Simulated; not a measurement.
# The arsenic atom (quartet): density functionals in aug-cc-pVDZ

What do functionals of several rungs give for the arsenic atom (quartet)?

Method: aug-cc-pVDZ, all electrons in the functionals, frozen cores in the correlation of double hybrids and RPA; program: unnamed code, Gaussian basis.

To be run: SPW92, PBE, BLYP, revPBE, r2SCAN, B97M-V, PBE0, B3LYP, r2SCANh, r2SCAN0, BHLYP, CAM-B3LYP, wB97X-V, wB97M-V, HSE06, B2PLYP, PBE-QIDH, RPA-PBE.

### Step 1. The atom

A free atom, in its lowest state of this spin that the program finds. No spin-orbit coupling is included. The filled d shell of As may be among the frozen orbitals whatever the setting's name suggests; the logs give the count.

1 atom, charge 0, spin multiplicity 4.

No dispersion term is added; B97M-V, wB97X-V, wB97M-V hold VV10 nonlocal correlation. B3LYP takes the VWN-RPA correlation. HSE06 is the plane-wave form.

### Step 2. SPW92 (unrestricted)

Contents of in.yaml:

```yaml
crystal:
  periodic: [false, false, false]
  atoms:
    - {symbol: As, position_ang: [0.000000, 0.000000, 0.000000]}
basis:
  gaussian: {orbitals: aug-cc-pVDZ}
magnetization: {spin_polarized: true, initial_magnetization: 3}
hamiltonian: {xc: {name: SPW92}}
```

Started as:

```bash
dft run in.yaml --threads 1 --pin off --events-out ev --progress --plain --max-ram 2393MiB
```

What it wrote:

```text
Functional definition: SPW92
  name "SPW92"
  cite "Dirac, Proc. Camb. Phil. Soc. 26, 376 (1930) doi:10.1017/S0305004100016108"
  cite "Slater, Phys. Rev. 81, 385 (1951) doi:10.1103/PhysRev.81.385"
  cite "Perdew & Wang, Phys. Rev. B 45, 13244 (1992) doi:10.1103/PhysRevB.45.13244"
  exchange = slater_x
  correlation = pw_c
331 factors; their error is unknown
mean field evaluation 1: about -60748.6173 eV, gradient 3.2e0 eV
mean field evaluation 2: about -60748.6900 eV, gradient 1.7e0 eV
mean field evaluation 4: about -60748.7144 eV, gradient 7.1e-3 eV
mean field evaluation 8: about -60748.7098 eV, gradient 1.0e-5 eV
mean field -60748.70984223 eV, -2232.4739097476 hartree, gradient 1.0e-5 eV, S^2 3.750362; 0 other end points of the search recorded, 0 dependent functions left out
reference -60748.70988057 eV, -2232.4739111563 hartree; 18, 15 occupied and 18, 21 virtual orbitals, 331 factors
Total energy: -60748.70988057 eV, -2232.4739111563 hartree
```

Run time: 0.15 s. Hardware: 1 thread of AMD EPYC 9R45, shared host.

From the report: ⟨S²⟩ of the determinant 3.750 (pure quartet: 3.75).

### Step 3. PBE (unrestricted)

in.yaml: that of step 2 with these lines changed.

```diff
@@ -7,2 +7,3 @@
 magnetization: {spin_polarized: true, initial_magnetization: 3}
-hamiltonian: {xc: {name: SPW92}}
+hamiltonian: {xc: {name: PBE}}
+output: {orbitals: {seedname: orbitals}}
```

Launched as before.

What it wrote:

```text
Functional definition: PBE
  name "PBE"
  cite "Perdew, Burke & Ernzerhof, Phys. Rev. Lett. 77, 3865 (1996) doi:10.1103/PhysRevLett.77.3865"
  parent pbe
  parameter kappa = 0.804
  parameter beta = 0.06672455060314922
  exchange = pbe_x(kappa = kappa, mu = beta*pi^2/3)
  correlation = pbe_c(beta = beta)
331 factors; their error is unknown
mean field evaluation 1: about -60829.4931 eV, gradient 2.9e0 eV
mean field evaluation 2: about -60829.5577 eV, gradient 1.5e0 eV
mean field evaluation 4: about -60829.5776 eV, gradient 7.4e-3 eV
mean field evaluation 8: about -60829.5730 eV, gradient 7.9e-6 eV
mean field -60829.57303298 eV, -2235.4455771965 hartree, gradient 7.9e-6 eV, S^2 3.750422; 0 other end points of the search recorded, 0 dependent functions left out
reference -60829.57308296 eV, -2235.4455790334 hartree; 18, 15 occupied and 18, 21 virtual orbitals, 331 factors
Total energy: -60829.57308296 eV, -2235.4455790334 hartree
```

It took 0.24 s on 1 thread of AMD EPYC 9R45, shared host.

From the report: ⟨S²⟩ of the determinant 3.750 (pure quartet: 3.75).

### Step 4. BLYP (unrestricted)

in.yaml: that of step 3 with these lines changed.

```diff
@@ -7,3 +7,2 @@
 magnetization: {spin_polarized: true, initial_magnetization: 3}
-hamiltonian: {xc: {name: PBE}}
-output: {orbitals: {seedname: orbitals}}
+hamiltonian: {xc: {name: BLYP}}
```

Same command.

What it wrote:

```text
Functional definition: BLYP
  name "BLYP"
  cite "Becke, Phys. Rev. A 38, 3098 (1988) doi:10.1103/PhysRevA.38.3098"
  cite "Lee, Yang & Parr, Phys. Rev. B 37, 785 (1988) doi:10.1103/PhysRevB.37.785"
  parameter beta = 0.0042
  parameter a = 0.04918
  parameter b = 0.132
  parameter c = 0.2533
  parameter d = 0.349
  exchange = b88_x(beta = beta)
  correlation = lyp_c(a = a, b = b, c = c, d = d)
331 factors; their error is unknown
mean field evaluation 1: about -60839.9826 eV, gradient 3.2e0 eV
mean field evaluation 2: about -60840.0547 eV, gradient 1.8e0 eV
mean field evaluation 4: about -60840.0845 eV, gradient 8.8e-3 eV
mean field evaluation 8: about -60840.0800 eV, gradient 2.8e-6 eV
mean field -60840.07999624 eV, -2235.8317009744 hartree, gradient 2.8e-6 eV, S^2 3.750372; 0 other end points of the search recorded, 0 dependent functions left out
reference -60840.08022359 eV, -2235.8317093295 hartree; 18, 15 occupied and 18, 21 virtual orbitals, 331 factors
Total energy: -60840.08022359 eV, -2235.8317093295 hartree
```

It took 0.24 s on 1 thread of AMD EPYC 9R45, shared host.

From the report: ⟨S²⟩ of the determinant 3.750 (pure quartet: 3.75).

### Step 5. revPBE (unrestricted)

in.yaml: that of step 4 with these lines changed.

```diff
@@ -7,2 +7,2 @@
 magnetization: {spin_polarized: true, initial_magnetization: 3}
-hamiltonian: {xc: {name: BLYP}}
+hamiltonian: {xc: {name: revPBE}}
```

Launched as before.

What it wrote:

```text
Functional definition: revPBE
  name "revPBE"
  cite "Zhang & Yang, Phys. Rev. Lett. 80, 890 (1998) doi:10.1103/PhysRevLett.80.890"
  cite "Perdew, Burke & Ernzerhof, Phys. Rev. Lett. 77, 3865 (1996) doi:10.1103/PhysRevLett.77.3865"
  parameter kappa = 1.245
  parameter beta = 0.06672455060314922
  exchange = pbe_x(kappa = kappa, mu = beta*pi^2/3)
  correlation = pbe_c(beta = beta)
331 factors; their error is unknown
mean field evaluation 1: about -60833.9484 eV, gradient 2.7e0 eV
mean field evaluation 2: about -60834.0103 eV, gradient 1.5e0 eV
mean field evaluation 4: about -60834.0283 eV, gradient 9.5e-3 eV
mean field evaluation 8: about -60834.0238 eV, gradient 1.2e-5 eV
mean field -60834.02376555 eV, -2235.6091386016 hartree, gradient 1.2e-5 eV, S^2 3.750535; 0 other end points of the search recorded, 0 dependent functions left out
reference -60834.02382797 eV, -2235.6091408954 hartree; 18, 15 occupied and 18, 21 virtual orbitals, 331 factors
Total energy: -60834.02382797 eV, -2235.6091408954 hartree
```

Wall time 0.24 s (1 thread of AMD EPYC 9R45, shared host).

From the report: ⟨S²⟩ of the determinant 3.751 (pure quartet: 3.75).

### Step 6. r2SCAN (unrestricted)

in.yaml: that of step 5 with these lines changed.

```diff
@@ -7,2 +7,2 @@
 magnetization: {spin_polarized: true, initial_magnetization: 3}
-hamiltonian: {xc: {name: revPBE}}
+hamiltonian: {xc: {name: r2SCAN}}
```

The command is unchanged.

What it wrote:

```text
Functional definition: r2SCAN
  name "r2SCAN"
  cite "Furness, Kaplan, Ning, Perdew & Sun, J. Phys. Chem. Lett. 11, 8208 (2020) doi:10.1021/acs.jpclett.0c02405"
  cite "Furness, Kaplan, Ning, Perdew & Sun, J. Phys. Chem. Lett. 11, 9248 (2020) doi:10.1021/acs.jpclett.0c03077"
  parent r2scan
  parameter k0 = 0.174
  parameter k1 = 0.065
  parameter a1 = 4.9479
  exchange = r2scan_x(k0 = k0, k1 = k1, a1 = a1)
  correlation = r2scan_c
331 factors; their error is unknown
mean field evaluation 1: about -60838.4311 eV, gradient 2.5e0 eV
mean field evaluation 2: about -60838.4917 eV, gradient 1.3e0 eV
mean field evaluation 4: about -60838.5013 eV, gradient 3.8e-2 eV
mean field evaluation 8: about -60838.4962 eV, gradient 2.9e-4 eV
mean field -60838.49619889 eV, -2235.7734974955 hartree, gradient 8.2e-6 eV, S^2 3.750561; 0 other end points of the search recorded, 0 dependent functions left out
reference -60838.49622357 eV, -2235.7734984022 hartree; 18, 15 occupied and 18, 21 virtual orbitals, 331 factors
Total energy: -60838.49622357 eV, -2235.7734984022 hartree
```

Run time: 0.51 s. Hardware: 1 thread of AMD EPYC 9R45, shared host.

From the report: ⟨S²⟩ of the determinant 3.751 (pure quartet: 3.75).

### Step 7. B97M-V (unrestricted)

in.yaml: that of step 6 with these lines changed.

```diff
@@ -7,2 +7,2 @@
 magnetization: {spin_polarized: true, initial_magnetization: 3}
-hamiltonian: {xc: {name: r2SCAN}}
+hamiltonian: {xc: {name: B97M-V}}
```

Launched as before.

What it wrote:

```text
Functional definition: B97M-V
  name "B97M-V"
  cite "Mardirossian & Head-Gordon, J. Chem. Phys. 142, 074111 (2015) doi:10.1063/1.4907719"
  cite "Becke, J. Chem. Phys. 107, 8554 (1997) doi:10.1063/1.475007"
  cite "Vydrov & Van Voorhis, J. Chem. Phys. 133, 244103 (2010) doi:10.1063/1.3521275"
  # Of w^i u^j: cxij and so on, Table III.
  parameter cx00 = 1.000
  parameter cx01 = 1.308
  parameter cx02 = 1.901
  parameter cx10 = 0.416
  parameter cx11 = 3.070
  parameter css00 = 1.000
  parameter css02 = -1.855
  parameter css10 = -5.668
  parameter css32 = -20.497
  parameter css42 = -20.364
  parameter cos00 = 1.000
  parameter cos01 = 1.573
  parameter cos03 = -6.298
  parameter cos10 = 2.535
  parameter cos32 = -6.427
  parameter b = 6.0
  parameter c = 0.01
  gx(w, u) = cx00 + cx01*u + cx02*u^2 + (cx10 + cx11*u)*w
  gss(w, u) = css00 + css02*u^2 + css10*w + (css32*w^3 + css42*w^4)*u^2
  gos(w, u) = cos00 + cos01*u + cos03*u^3 + cos10*w + cos32*w^3*u^2
  exchange = spin_sum(e_x_unif_s*gx(b97_w, b97_u_x))
  correlation = spin_sum(e_c_pw_mod_same_spin*gss(b97_w, b97_u_same))
      + integral(e_c_pw_mod_opposite_spin*gos(b97_w_opposite, b97_u_opposite)) + vv10(b, c)
331 factors; their error is unknown
mean field evaluation 1: about -60827.2829 eV, gradient 3.0e0 eV
mean field evaluation 2: about -60827.3480 eV, gradient 2.1e0 eV
mean field evaluation 4: about -60827.3758 eV, gradient 6.7e-3 eV
mean field evaluation 8: about -60827.3717 eV, gradient 4.1e-5 eV
mean field -60827.37173228 eV, -2235.3646808879 hartree, gradient 7.9e-7 eV, S^2 3.751649; 0 other end points of the search recorded, 0 dependent functions left out
reference -60827.37180410 eV, -2235.3646835272 hartree; 18, 15 occupied and 18, 21 virtual orbitals, 331 factors
Total energy: -60827.37180410 eV, -2235.3646835272 hartree
```

Run time: 0.81 s. Hardware: 1 thread of AMD EPYC 9R45, shared host.

From the report: ⟨S²⟩ of the determinant 3.752 (pure quartet: 3.75).

### Step 8. PBE0 (unrestricted)

in.yaml: that of step 7 with these lines changed.

```diff
@@ -7,2 +7,3 @@
 magnetization: {spin_polarized: true, initial_magnetization: 3}
-hamiltonian: {xc: {name: B97M-V}}
+hamiltonian: {xc: {name: PBE0}}
+output: {orbitals: {seedname: orbitals}}
```

Launched as before.

What it wrote:

```text
Functional definition: PBE0
  name "PBE0"
  cite "Adamo & Barone, J. Chem. Phys. 110, 6158 (1999) doi:10.1063/1.478522"
  cite "Perdew, Burke & Ernzerhof, Phys. Rev. Lett. 77, 3865 (1996) doi:10.1103/PhysRevLett.77.3865"
  parent pbe
  parameter a = 0.25
  parameter kappa = 0.804
  parameter beta = 0.06672455060314922
  exchange = (1 - a)*pbe_x(kappa = kappa, mu = beta*pi^2/3) + a*exact_x
  correlation = pbe_c(beta = beta)
239 factors; integrals over basis functions are off by at most 1.8e-4 eV
mean field evaluation 1: about -60831.4086 eV, gradient 2.1e0 eV
mean field evaluation 2: about -60831.4457 eV, gradient 9.4e-1 eV
mean field evaluation 4: about -60831.4507 eV, gradient 1.7e-1 eV
mean field evaluation 8: about -60831.4508 eV, gradient 1.6e-5 eV
mean field -60831.45084351 eV, -2235.5145854607 hartree, gradient 1.6e-5 eV, S^2 3.750453; 0 other end points of the search recorded, 0 dependent functions left out
reference -60831.45088346 eV, -2235.5145869290 hartree; 18, 15 occupied and 18, 21 virtual orbitals, 239 factors
Total energy: -60831.45088346 eV, -2235.5145869290 hartree
```

Run time: 0.24 s. Hardware: 1 thread of AMD EPYC 9R45, shared host.

From the report: ⟨S²⟩ of the determinant 3.750 (pure quartet: 3.75).

### Step 9. B3LYP (unrestricted)

in.yaml: that of step 8 with these lines changed.

```diff
@@ -7,3 +7,2 @@
 magnetization: {spin_polarized: true, initial_magnetization: 3}
-hamiltonian: {xc: {name: PBE0}}
-output: {orbitals: {seedname: orbitals}}
+hamiltonian: {xc: {name: B3LYP}}
```

Same command.

What it wrote:

```text
Functional definition: B3LYP
  name "B3LYP"
  cite "Stephens, Devlin, Chabalowski & Frisch, J. Phys. Chem. 98, 11623 (1994) doi:10.1021/j100096a001"
  cite "Becke, Phys. Rev. A 38, 3098 (1988) doi:10.1103/PhysRevA.38.3098"
  cite "Lee, Yang & Parr, Phys. Rev. B 37, 785 (1988) doi:10.1103/PhysRevB.37.785"
  cite "Vosko, Wilk & Nusair, Can. J. Phys. 58, 1200 (1980) doi:10.1139/p80-159"
  parameter a0 = 0.2
  parameter ax = 0.72
  parameter ac = 0.81
  exchange = (1 - a0 - ax)*slater_x + ax*b88_x + a0*exact_x
  correlation = (1 - ac)*vwn_rpa_c + ac*lyp_c
239 factors; integrals over basis functions are off by at most 1.8e-4 eV
mean field evaluation 1: about -60839.8178 eV, gradient 2.4e0 eV
mean field evaluation 2: about -60839.8648 eV, gradient 1.2e0 eV
mean field evaluation 4: about -60839.8729 eV, gradient 1.5e-2 eV
mean field evaluation 8: about -60839.8733 eV, gradient 2.0e-5 eV
mean field -60839.87325496 eV, -2235.8241033726 hartree, gradient 2.0e-5 eV, S^2 3.750381; 0 other end points of the search recorded, 0 dependent functions left out
reference -60839.87343241 eV, -2235.8241098936 hartree; 18, 15 occupied and 18, 21 virtual orbitals, 239 factors
Total energy: -60839.87343241 eV, -2235.8241098936 hartree
```

It took 0.27 s on 1 thread of AMD EPYC 9R45, shared host.

From the report: ⟨S²⟩ of the determinant 3.750 (pure quartet: 3.75).

### Step 10. r2SCANh (unrestricted)

in.yaml: that of step 9 with these lines changed.

```diff
@@ -7,2 +7,2 @@
 magnetization: {spin_polarized: true, initial_magnetization: 3}
-hamiltonian: {xc: {name: B3LYP}}
+hamiltonian: {xc: {name: r2SCANh}}
```

The command is unchanged.

What it wrote:

```text
Functional definition: r2SCANh
  name "r2SCANh"
  cite "Bursch, Neugebauer, Ehlert & Grimme, J. Chem. Phys. 156, 134105 (2022) doi:10.1063/5.0086040"
  cite "Furness, Kaplan, Ning, Perdew & Sun, J. Phys. Chem. Lett. 11, 8208 (2020) doi:10.1021/acs.jpclett.0c02405"
  cite "Furness, Kaplan, Ning, Perdew & Sun, J. Phys. Chem. Lett. 11, 9248 (2020) doi:10.1021/acs.jpclett.0c03077"
  parent r2scan
  parameter a = 0.1
  parameter k0 = 0.174
  parameter k1 = 0.065
  parameter a1 = 4.9479
  exchange = (1 - a)*r2scan_x(k0 = k0, k1 = k1, a1 = a1) + a*exact_x
  correlation = r2scan_c
239 factors; integrals over basis functions are off by at most 1.8e-4 eV
mean field evaluation 1: about -60838.3500 eV, gradient 2.4e0 eV
mean field evaluation 2: about -60838.4012 eV, gradient 1.2e0 eV
mean field evaluation 4: about -60838.4087 eV, gradient 3.7e-2 eV
mean field evaluation 8: about -60838.4083 eV, gradient 2.7e-4 eV
mean field -60838.40830156 eV, -2235.7702673279 hartree, gradient 1.8e-5 eV, S^2 3.750549; 0 other end points of the search recorded, 0 dependent functions left out
reference -60838.40832369 eV, -2235.7702681413 hartree; 18, 15 occupied and 18, 21 virtual orbitals, 239 factors
Total energy: -60838.40832369 eV, -2235.7702681413 hartree
```

Run time: 0.48 s. Hardware: 1 thread of AMD EPYC 9R45, shared host.

From the report: ⟨S²⟩ of the determinant 3.751 (pure quartet: 3.75).

### Step 11. r2SCAN0 (unrestricted)

in.yaml: that of step 10 with these lines changed.

```diff
@@ -7,2 +7,2 @@
 magnetization: {spin_polarized: true, initial_magnetization: 3}
-hamiltonian: {xc: {name: r2SCANh}}
+hamiltonian: {xc: {name: r2SCAN0}}
```

The command is unchanged.

What it wrote:

```text
Functional definition: r2SCAN0
  name "r2SCAN0"
  cite "Bursch, Neugebauer, Ehlert & Grimme, J. Chem. Phys. 156, 134105 (2022) doi:10.1063/5.0086040"
  cite "Furness, Kaplan, Ning, Perdew & Sun, J. Phys. Chem. Lett. 11, 8208 (2020) doi:10.1021/acs.jpclett.0c02405"
  cite "Furness, Kaplan, Ning, Perdew & Sun, J. Phys. Chem. Lett. 11, 9248 (2020) doi:10.1021/acs.jpclett.0c03077"
  parent r2scan
  parameter a = 0.25
  parameter k0 = 0.174
  parameter k1 = 0.065
  parameter a1 = 4.9479
  exchange = (1 - a)*r2scan_x(k0 = k0, k1 = k1, a1 = a1) + a*exact_x
  correlation = r2scan_c
239 factors; integrals over basis functions are off by at most 1.8e-4 eV
mean field evaluation 1: about -60838.2342 eV, gradient 2.3e0 eV
mean field evaluation 2: about -60838.2789 eV, gradient 1.0e0 eV
mean field evaluation 4: about -60838.2839 eV, gradient 3.2e-2 eV
mean field evaluation 8: about -60838.2839 eV, gradient 2.1e-4 eV
mean field -60838.28388442 eV, -2235.7656950824 hartree, gradient 2.0e-5 eV, S^2 3.750536; 0 other end points of the search recorded, 0 dependent functions left out
reference -60838.28390285 eV, -2235.7656957597 hartree; 18, 15 occupied and 18, 21 virtual orbitals, 239 factors
Total energy: -60838.28390285 eV, -2235.7656957597 hartree
```

Wall time 0.48 s (1 thread of AMD EPYC 9R45, shared host).

From the report: ⟨S²⟩ of the determinant 3.751 (pure quartet: 3.75).

### Step 12. BHLYP (unrestricted)

in.yaml: that of step 11 with these lines changed.

```diff
@@ -7,2 +7,2 @@
 magnetization: {spin_polarized: true, initial_magnetization: 3}
-hamiltonian: {xc: {name: r2SCAN0}}
+hamiltonian: {xc: {name: BHLYP}}
```

Same command.

What it wrote:

```text
Functional definition: BHLYP
  name "BHLYP"
  cite "Becke, J. Chem. Phys. 98, 1372 (1993) doi:10.1063/1.464304"
  cite "Becke, Phys. Rev. A 38, 3098 (1988) doi:10.1103/PhysRevA.38.3098"
  cite "Lee, Yang & Parr, Phys. Rev. B 37, 785 (1988) doi:10.1103/PhysRevB.37.785"
  parameter a = 0.5
  exchange = (1 - a)*b88_x + a*exact_x
  correlation = lyp_c
239 factors; integrals over basis functions are off by at most 1.8e-4 eV
mean field evaluation 1: about -60838.5124 eV, gradient 2.1e0 eV
mean field evaluation 2: about -60838.5466 eV, gradient 7.3e-1 eV
mean field evaluation 4: about -60838.5505 eV, gradient 1.5e-1 eV
mean field evaluation 8: about -60838.5507 eV, gradient 6.5e-5 eV
mean field -60838.55067724 eV, -2235.7754995379 hartree, gradient 6.4e-5 eV, S^2 3.750436; 0 other end points of the search recorded, 0 dependent functions left out
reference -60838.55079730 eV, -2235.7755039498 hartree; 18, 15 occupied and 18, 21 virtual orbitals, 239 factors
Total energy: -60838.55079730 eV, -2235.7755039498 hartree
```

Run time: 0.24 s. Hardware: 1 thread of AMD EPYC 9R45, shared host.

From the report: ⟨S²⟩ of the determinant 3.750 (pure quartet: 3.75).

### Step 13. CAM-B3LYP (unrestricted)

in.yaml: that of step 12 with these lines changed.

```diff
@@ -7,2 +7,2 @@
 magnetization: {spin_polarized: true, initial_magnetization: 3}
-hamiltonian: {xc: {name: BHLYP}}
+hamiltonian: {xc: {name: CAM-B3LYP}}
```

Same command.

What it wrote:

```text
Functional definition: CAM-B3LYP
  name "CAM-B3LYP"
  cite "Yanai, Tew & Handy, Chem. Phys. Lett. 393, 51 (2004) doi:10.1016/j.cplett.2004.06.011"
  cite "Iikura, Tsuneda, Yanai & Hirao, J. Chem. Phys. 115, 3540 (2001) doi:10.1063/1.1383587"
  cite "Becke, Phys. Rev. A 38, 3098 (1988) doi:10.1103/PhysRevA.38.3098"
  cite "Lee, Yang & Parr, Phys. Rev. B 37, 785 (1988) doi:10.1103/PhysRevB.37.785"
  cite "Vosko, Wilk & Nusair, Can. J. Phys. 58, 1200 (1980) doi:10.1139/p80-159"
  parameter alpha = 0.19
  parameter beta = 0.46
  parameter omega = 0.33/bohr
  parameter ac = 0.81
  # Exact exchange under (alpha + beta erf(omega r))/r, Becke's under what is left of 1/r.
  exchange = (1 - alpha - beta)*b88_x + beta*b88_x_sr(omega) + alpha*exact_x + beta*exact_x_lr(omega)
  correlation = (1 - ac)*vwn5_c + ac*lyp_c
239 factors; integrals over basis functions are off by at most 1.8e-4 eV
77 factors; integrals over basis functions are off by at most 2.3e-4 eV
mean field evaluation 1: about -60842.0652 eV, gradient 1.6e0 eV
mean field evaluation 2: about -60842.0864 eV, gradient 4.0e-1 eV
mean field evaluation 4: about -60842.0881 eV, gradient 1.6e-1 eV
mean field evaluation 8: about -60842.0882 eV, gradient 4.7e-5 eV
mean field -60842.08824539 eV, -2235.9055027696 hartree, gradient 4.7e-5 eV, S^2 3.750338; 0 other end points of the search recorded, 0 dependent functions left out
reference -60842.08833007 eV, -2235.9055058814 hartree; 18, 15 occupied and 18, 21 virtual orbitals, 239 factors
Total energy: -60842.08833007 eV, -2235.9055058814 hartree
```

Run time: 0.3 s. Hardware: 1 thread of AMD EPYC 9R45, shared host.

From the report: ⟨S²⟩ of the determinant 3.750 (pure quartet: 3.75).

### Step 14. wB97X-V (unrestricted)

in.yaml: that of step 13 with these lines changed.

```diff
@@ -7,2 +7,2 @@
 magnetization: {spin_polarized: true, initial_magnetization: 3}
-hamiltonian: {xc: {name: CAM-B3LYP}}
+hamiltonian: {xc: {name: wB97X-V}}
```

Launched as before.

What it wrote:

```text
Functional definition: wB97X-V
  name "wB97X-V"
  cite "Mardirossian & Head-Gordon, Phys. Chem. Chem. Phys. 16, 9904 (2014) doi:10.1039/C3CP54374A"
  cite "Becke, J. Chem. Phys. 107, 8554 (1997) doi:10.1063/1.475007"
  cite "Vydrov & Van Voorhis, J. Chem. Phys. 133, 244103 (2010) doi:10.1063/1.3521275"
  parameter omega = 0.3/bohr
  parameter cx = 0.167
  parameter cx1 = 0.603
  parameter cx2 = 1.194
  parameter css0 = 0.556
  parameter css1 = -0.257
  parameter cos0 = 1.219
  parameter cos1 = -1.850
  parameter b = 6.0
  parameter c = 0.01
  exchange = spin_sum(e_x_unif_sr(omega)*poly(b97_u_x, 1 - cx, cx1, cx2)) + cx*exact_x_sr(omega) + exact_x_lr(omega)
  correlation = spin_sum(e_c_pw_same_spin*poly(b97_u_same, css0, css1))
      + integral(e_c_pw_opposite_spin*poly(b97_u_opposite, cos0, cos1)) + vv10(b, c)
239 factors; integrals over basis functions are off by at most 1.8e-4 eV
77 factors; integrals over basis functions are off by at most 4.6e-5 eV
mean field evaluation 1: about -60832.8983 eV, gradient 1.6e0 eV
mean field evaluation 2: about -60832.9261 eV, gradient 4.0e-1 eV
mean field evaluation 4: about -60832.9294 eV, gradient 3.4e-2 eV
mean field evaluation 8: about -60832.9294 eV, gradient 2.3e-4 eV
mean field -60832.92939663 eV, -2235.5689212858 hartree, gradient 4.4e-5 eV, S^2 3.750334; 0 other end points of the search recorded, 0 dependent functions left out
reference -60832.92939985 eV, -2235.5689214041 hartree; 18, 15 occupied and 18, 21 virtual orbitals, 239 factors
Total energy: -60832.92939985 eV, -2235.5689214041 hartree
```

Wall time 0.69 s (1 thread of AMD EPYC 9R45, shared host).

From the report: ⟨S²⟩ of the determinant 3.750 (pure quartet: 3.75).

(Part 1 of 2 ends here.)
